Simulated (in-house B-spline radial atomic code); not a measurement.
# Sn²⁺: energy to remove an electron

Question: what does it cost to remove an electron from Sn²⁺, rung by rung?

The numbers are computed with an in-house B-spline radial atomic code, version 1 (Dirac-Hartree-Fock with a diagonal self-energy (second order, or its direct term screened), Breit and QED, no-pair Dirac-Coulomb, B-spline basis), except any that are marked as measured or tabulated.

**The experiment to reproduce.**

From NIST Atomic Spectra Database, ionization energies: ionisation energy of Sn²⁺ 30.506 eV.

How close the calculation comes is told below.

### Step 1. The system

* element: tin (Z = 50)
* charge: +2
* closed shells: [Kr] 4d10 5s2
* nucleus: mass number 120, rms radius 4.652 fm

The outer shells:

Sn2+
```
[Kr] core
4d [↑↓][↑↓][↑↓][↑↓][↑↓]
5s [↑↓]
```

### Step 2. Running the holes

The run's settings:

```ini
basis_form = 2
Z = 50
core_configuration = [Kr] 4d10 5s2
rms_radius = 4.6519
mass_number = 120
speed_of_light = 137.035999084
box_radius = 16.642
lmax = 7
intervals = 64
virtual_cutoff = 10000.0
```

Launch:

```
python run_mb.py task.json out
```

task.json holds these settings.

Results of the run (chosen fields of its result record, rounded):

```text
status: converged
lowest_core_excitation [hartree]: 0.178878
holes:
  - {"name": "5s1/2", "koopmans": 1.058032, "dscf": 1.0491335, "qp": [1.1299546, 1.0935453, 1.0978722, 1.10501], "z": [0.9627, 0.9897, 0.9713, 0.9658], "breit": -0.000482623, "qed": -0.000598082}
```

Wall time 83 s (1 thread, shared host).

In the record, qp and z list four self-energies in this order: second order, direct RPA screening, with hole-particle interaction, full TDHF screening. Energies are in hartree.

### Step 3. The removal energies in eV

```tsv
subshell	Koopmans	ΔSCF	second order	direct RPA	with hole-particle	TDHF	Breit	QED	final
5s1/2	28.791	28.548	30.748	29.757	29.875	30.069	-0.013	-0.016	30.039
```

All in eV; the final value is TDHF screening with Breit and QED.

Each rung against the measured ionisation energy, 30.506 eV (all rungs come from the one run above):

```tsv
rung	value (eV)	miss (eV)	miss (%)
Koopmans	28.791	-1.7	-5.6
ΔSCF	28.548	-2.0	-6.4
second order	30.748	+0.24	+0.79
direct RPA	29.757	-0.75	-2.5
with hole-particle	29.875	-0.63	-2.1
TDHF	30.069	-0.44	-1.4
final	30.039	-0.47	-1.5
```

### Step 4. Outcome

```
                       quantity                                                          value
             outermost subshell                                                          5s1/2
                       Koopmans                                                      28.791 eV
           final removal energy                                                      30.039 eV
weight of the hole state (TDHF)                                                          0.966
     measured ionisation energy  30.506 eV (NIST Atomic Spectra Database, ionization energies)
```

In words: Koopmans' value for 5s1/2 is 28.79 eV; the final value lies 1.2 eV higher. Relaxation alone (ΔSCF) lowers it by 0.24 eV, and correlation gives back 1.5 eV, since the species with more electrons has more of it. The measured ionisation energy is 30.506 eV: Koopmans is off by -1.7 eV, second order by +0.24 eV and the final value by -0.47 eV; here the rung 'second order' happens to come nearest (+0.24 eV).
